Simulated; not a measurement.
# BGeC (doublet): correlated methods under varied settings

Aim: run BGeC (doublet) at one geometry under a spread of methods and options, and see what each costs and gives.

Program: an electronic-structure code, Gaussian basis. Level of theory: the settings change from run to run. These are calculated values, not measurements.

26 further runs of the same task are left out: 15 that didn't finish, 11 set aside as unsound or not needed. Runs told in other sessions of the task aren't counted.

## (1) The geometry

The geometry is a PBE0/def2-TZVP stationary point (not a proven minimum) of the parent state, kept for this charge and spin. No spin-orbit coupling is included. The filled d shell of Ge may be among the frozen orbitals whatever the setting's name suggests.

3 atoms, charge 0, spin multiplicity 2.

Atoms are counted from 1 here; the program's logs count them from 0.

Bond lengths: C1–B2 1.404 Å, B2–Ge3 2.019 Å. Angles: C1–B2–Ge3 180.0°.

As a file:

```xyz
3

C     0.00000    0.00000   -1.60940
B     0.00000    0.00000   -0.20490
Ge    0.00000    0.00000    1.81430
```

## (2) CISD/cc-pVDZ

Input file in.yaml:

```yaml
crystal:
  periodic: [false, false, false]
  atoms:
    - {symbol: C, position_ang: [0.000000, 0.000000, -1.609400]}
    - {symbol: B, position_ang: [0.000000, 0.000000, -0.204900]}
    - {symbol: Ge, position_ang: [0.000000, 0.000000, 1.814300]}
basis:
  gaussian: {orbitals: cc-pVDZ}
magnetization: {spin_polarized: false, initial_magnetization: 1}
correlation: {active_space: {ras: {orbitals: [5, 1, 33], electrons: 11, max_holes: 2, max_particles: 2}, fixed_orbitals: true}}
scf: {lower_state_search: off}
```

On the command line:

```bash
dft run in.yaml --threads 1 --pin off --events-out ev --progress --plain --max-ram 2393MiB
```

Standard output:

```text
Functional definition: HF
  name "HF"
  cite "Fock, Z. Phys. 61, 126 (1930) doi:10.1007/BF01340294"
  parent pbe
  exchange = exact_x
  correlation = 0
these checks for a lower state are left out or cut short: stability, starts, cluster_reference, orbital_swaps, neighbouring_geometries, increment
595 factors; integrals over basis functions are off by at most 1.4e-3 eV
mean field evaluation 1: about -58158.9264 eV, gradient 3.7e1 eV
mean field evaluation 2: about -58159.0224 eV, gradient 3.7e1 eV
mean field evaluation 4: about -58166.4772 eV, gradient 9.2e0 eV
mean field evaluation 8: about -58167.8545 eV, gradient 1.1e0 eV
mean field evaluation 16: about -58167.8661 eV, gradient 4.1e-3 eV
mean field -58167.86606465 eV, -2137.6296502801 hartree, gradient 2.2e-6 eV, S^2 0.750000; 0 other end points of the search recorded, 0 dependent functions left out
reference -58167.86606465 eV, -2137.6296502801 hartree; 22, 21 occupied and 33, 34 virtual orbitals, 595 factors
state -58175.07691583 eV, -2137.8946441735 hartree
Total energy: -58175.07691583 eV, -2137.8946441735 hartree
Checks for a lower state left out: stability, starts, cluster_reference, orbital_swaps, neighbouring_geometries, increment
```

It took 3.4 s on 1 thread of Arm Neoverse V1, shared host.

From the report: 19,238 determinants.

## (3) HF (UHF)/6-31G*

Input file in.yaml:

```yaml
crystal:
  periodic: [false, false, false]
  atoms:
    - {symbol: C, position_ang: [0.000000, 0.000000, -1.609400]}
    - {symbol: B, position_ang: [0.000000, 0.000000, -0.204900]}
    - {symbol: Ge, position_ang: [0.000000, 0.000000, 1.814300]}
basis:
  gaussian: {orbitals: "6-31G*"}
magnetization: {spin_polarized: true, initial_magnetization: 1}
hamiltonian: {xc: hf}
output: {orbitals: {seedname: orbitals}}
```

Launched as before.

Standard output, shortened:

```text
Functional definition: HF
  name "HF"
  cite "Fock, Z. Phys. 61, 126 (1930) doi:10.1007/BF01340294"
  parent pbe
[...]
593 factors; integrals over basis functions are off by at most 1.1e-3 eV
[...]
mean field -58162.86166711 eV, -2137.4457420628 hartree, gradient 1.2e-6 eV, S^2 2.280321; 7 other end points of the search recorded, 0 dependent functions left out
reference -58162.86166711 eV, -2137.4457420628 hartree; 22, 21 occupied and 43, 44 virtual orbitals, 593 factors
Total energy: -58162.86166711 eV, -2137.4457420628 hartree
```

Run time: 8.5 s. Hardware: 1 thread of Arm Neoverse V1, shared host.

From the report: ⟨S²⟩ of the determinant 2.280 (pure doublet: 0.75). The determinant of HF (⟨S²⟩ 2.28) is far from a pure spin state, so its energy mixes those of several spin states; that is harmless only where they are near-degenerate.

## (4) MRCISD+Q(9,5)/6-31G

Input file in.yaml:

```yaml
crystal:
  periodic: [false, false, false]
  atoms:
    - {symbol: C, position_ang: [0.000000, 0.000000, -1.609400]}
    - {symbol: B, position_ang: [0.000000, 0.000000, -0.204900]}
    - {symbol: Ge, position_ang: [0.000000, 0.000000, 1.814300]}
basis:
  gaussian: {orbitals: 6-31G}
magnetization: {spin_polarized: false, initial_magnetization: 1}
correlation: {method: fic_mrcisd_q, electrons: outside_noble_gas, active_space: {window: {electrons: 9, orbitals: 5}}}
```

Same command.

Standard output, shortened:

```text
Functional definition: HF
  name "HF"
  cite "Fock, Z. Phys. 61, 126 (1930) doi:10.1007/BF01340294"
  parent pbe
[...]
503 factors; integrals over basis functions are off by at most 3.3e-4 eV
[...]
mean field -58159.45269555 eV, -2137.3204646684 hartree, gradient 1.6e-6 eV, S^2 0.750000; 11 other end points of the search recorded, 0 dependent functions left out
reference -58159.45269555 eV, -2137.3204646684 hartree; 22, 21 occupied and 25, 26 virtual orbitals, 503 factors
state -58159.45269555 eV, -2137.3204646684 hartree
contracted CI cycle   1: correlation 0.00000000 eV, 0.0000000000 hartree, residual 1.46e1 eV
contracted CI cycle   2: correlation -4.29571114 eV, -0.1578644725 hartree, residual 3.10e0 eV
contracted CI cycle   3: correlation -4.57782537 eV, -0.1682319793 hartree, residual 1.09e0 eV
contracted CI cycle   4: correlation -4.61173951 eV, -0.1694783009 hartree, residual 4.10e-1 eV
contracted CI cycle   5: correlation -4.61729279 eV, -0.1696823802 hartree, residual 1.66e-1 eV
[...]
contracted CI cycle  10: correlation -5.38851216 eV, -0.1980241693 hartree, residual 4.07e-3 eV
contracted CI cycle  11: correlation -5.38851260 eV, -0.1980241857 hartree, residual 1.39e-3 eV
contracted CI cycle  12: correlation -5.38851266 eV, -0.1980241878 hartree, residual 5.32e-4 eV
contracted CI cycle  13: correlation -5.38851267 eV, -0.1980241880 hartree, residual 1.90e-4 eV
state -58159.03708788 eV, -2137.3051913683 hartree; corrected -58165.43239224 eV, -2137.5402144687 hartree
state -58159.03708788 eV, -2137.3051913683 hartree; corrected -58165.43239224 eV, -2137.5402144687 hartree
the orbitals are reached from a further start. From the first start the search ends at -58159.45269555 eV, -2137.3204646684 hartree
WARN: 4 active orbitals are nearly empty or full. The corrections depend on them more than the energy does, and are more stable in an active space without them
WARN: the results are in doubt because another end's mean lies 0.416 eV lower, and its corrected mean 0.660 eV higher
Total energy: -58165.43239224 eV, -2137.5402144687 hartree
In doubt: another end's mean lies 0.416 eV lower, and its corrected mean 0.660 eV higher
```

Run time: 8.5 s. Hardware: 1 thread of Arm Neoverse V1, shared host.

From the report: 3 determinants; active occupations 2.00, 2.00, 2.00, 2.00, 1.00. Mind the lines of doubt at the end of the log.

## (5) BCCD on ROHF/6-31G*

Input file in.yaml:

```yaml
crystal:
  periodic: [false, false, false]
  atoms:
    - {symbol: C, position_ang: [0.000000, 0.000000, -1.609400]}
    - {symbol: B, position_ang: [0.000000, 0.000000, -0.204900]}
    - {symbol: Ge, position_ang: [0.000000, 0.000000, 1.814300]}
basis:
  gaussian: {orbitals: "6-31G*"}
magnetization: {spin_polarized: false, initial_magnetization: 1}
correlation: {method: bccd, electrons: outside_noble_gas}
```

Launched as before.

Standard output, shortened:

```text
Functional definition: HF
  name "HF"
  cite "Fock, Z. Phys. 61, 126 (1930) doi:10.1007/BF01340294"
  parent pbe
[...]
593 factors; integrals over basis functions are off by at most 1.1e-3 eV
[...]
mean field -58161.26497940 eV, -2137.3870648715 hartree, gradient 3.1e-6 eV, S^2 0.750000; 18 other end points of the search recorded, 0 dependent functions left out
[...]
determinant -58161.26497940 eV, -2137.3870648715 hartree, with singles and doubles -58168.73179228 eV, -2137.6614651836 hartree
determinant -58161.13879349 eV, -2137.3824276251 hartree, with singles and doubles -58168.62680594 eV, -2137.6576070070 hartree
determinant -58161.12887865 eV, -2137.3820632612 hartree, with singles and doubles -58168.65940224 eV, -2137.6588048989 hartree
determinant -58160.62594887 eV, -2137.3635809327 hartree, with singles and doubles -58168.98181077 eV, -2137.6706531937 hartree
[...]
determinant -58160.62594887 eV, -2137.3635809327 hartree, with singles and doubles -58169.03412925 eV, -2137.6725758625 hartree
determinant -58160.62520967 eV, -2137.3635537677 hartree, with singles and doubles -58169.03302488 eV, -2137.6725352775 hartree
[...]
unrestricted determinant -58162.86166711 eV, -2137.4457420628 hartree, S^2 2.2803
16 core orbitals not correlated: weight in the atoms' cores, before any rotation towards them, 1.000 or more for the frozen orbitals, at most 0.000 for the correlated occupied ones
reference -58160.62520967 eV, -2137.3635537677 hartree; 6, 5 occupied and 43, 44 virtual orbitals, 593 factors
second order -7.78721165 eV of doubles, -0.07601426 eV of singles
cycle   1  -8.18129838 eV  change    2.3e-1 eV  update   8.6e-2
[...]
cycle  18  -8.52918915 eV  change    2.1e-6 eV  update   5.0e-6
WARN: the results are in doubt because among natural orbitals full CI differs from the method by -0.134 eV
Total energy: -58169.15439882 eV, -2137.6769956877 hartree
In doubt: among natural orbitals full CI differs from the method by -0.134 eV
```

Run time: 46 s. Hardware: 1 thread of Arm Neoverse V1, shared host.

From the report: correlation -8.5292 eV; largest double amplitude 0.12. Mind the lines of doubt at the end of the log.

## (6) BCCD on UHF/cc-pVDZ

in.yaml: that of step 5 with these lines changed.

```diff
@@ -7,4 +7,5 @@
 basis:
-  gaussian: {orbitals: "6-31G*"}
-magnetization: {spin_polarized: false, initial_magnetization: 1}
+  gaussian: {orbitals: cc-pVDZ}
+magnetization: {spin_polarized: true, initial_magnetization: 1}
 correlation: {method: bccd, electrons: outside_noble_gas}
+output: {forces: true}
```

The command is unchanged.

Standard output, shortened:

```text
Functional definition: HF
  name "HF"
  cite "Fock, Z. Phys. 61, 126 (1930) doi:10.1007/BF01340294"
  parent pbe
[...]
595 factors; integrals over basis functions are off by at most 1.4e-3 eV
[...]
mean field -58169.96437171 eV, -2137.7067616423 hartree, gradient 1.3e-6 eV, S^2 2.258559; 36 other end points of the search recorded, 0 dependent functions left out
determinant -58169.96437171 eV, -2137.7067616423 hartree, with singles and doubles -58176.34176440 eV, -2137.9411265009 hartree
determinant -58169.42856290 eV, -2137.6870710316 hartree, with singles and doubles -58175.95945413 eV, -2137.9270768575 hartree
determinant -58169.42788293 eV, -2137.6870460432 hartree, with singles and doubles -58175.96338696 eV, -2137.9272213865 hartree
determinant -58169.26935119 eV, -2137.6812201092 hartree, with singles and doubles -58176.13098353 eV, -2137.9333804469 hartree
[...]
16 core orbitals not correlated: weight in the atoms' cores, before any rotation towards them, 1.000 or more for the frozen orbitals, at most 0.000 for the correlated occupied ones
reference -58169.96437171 eV, -2137.7067616423 hartree; 6, 5 occupied and 33, 34 virtual orbitals, 595 factors
second order -5.03636296 eV of doubles, -0.00000000 eV of singles
cycle   1  -6.36920051 eV  change    6.2e-2 eV  update   7.6e-2
[...]
cycle  32  -6.33711356 eV  change   -8.8e-8 eV  update   6.7e-8
WARN: the results are in doubt because among natural orbitals full CI differs from the method by -0.152 eV
[...]
Total energy: -58176.30148527 eV, -2137.9396462704 hartree
Atom 0 at     0.000000     0.000000    -1.609400 Å, force    -0.000000     0.000000    -0.203927 eV/Å
Atom 1 at     0.000000     0.000000    -0.204900 Å, force     0.000000     0.000000     1.520704 eV/Å
Atom 2 at     0.000000     0.000000     1.814300 Å, force     0.000000     0.000000    -1.316777 eV/Å
Dipole moment:     0.000000    -0.000000     0.357489 e Å
In doubt: among natural orbitals full CI differs from the method by -0.152 eV
```

It took 62 s on 1 thread of Arm Neoverse V1, shared host.

From the report: ⟨S²⟩ of the determinant 2.259 (pure doublet: 0.75); correlation -6.3371 eV; largest double amplitude 0.11. Mind the lines of doubt at the end of the log.

## (7) All runs side by side

 † marks a result that the program doubts.

| level | correlated | functions | energy (eV) | time |
| --- | --- | --- | --- | --- |
| CISD/cc-pVDZ | outside noble gas | 55 | -58175.0769 | 3.4 s |
| HF (UHF)/6-31G* |  | 65 | -58162.8617 | 8.5 s |
| MRCISD+Q(9,5)/6-31G † | outside noble gas | 47 | -58165.4324 | 8.5 s |
| BCCD on ROHF/6-31G* † | outside noble gas | 65 | -58169.1544 | 46 s |
| BCCD on UHF/cc-pVDZ † | outside noble gas | 55 | -58176.3015 | 62 s |

## (8) Results

| quantity | value |
| --- | --- |
| runs | 5 |
| quickest | CISD/cc-pVDZ, 3.4 s |
| slowest | BCCD on UHF/cc-pVDZ †, 62 s |

In words: Total energies in different bases, with other cores or another treatment of relativity can't be set against each other. «valence» and «outside noble gas» are the program's key words; the logs give how many orbitals each freezes, and for Ga to Kr the 3d shell needn't follow the word's plain sense. BCCD on UHF/cc-pVDZ † took 18 times as long as CISD/cc-pVDZ; the jobs differ in more than the method.
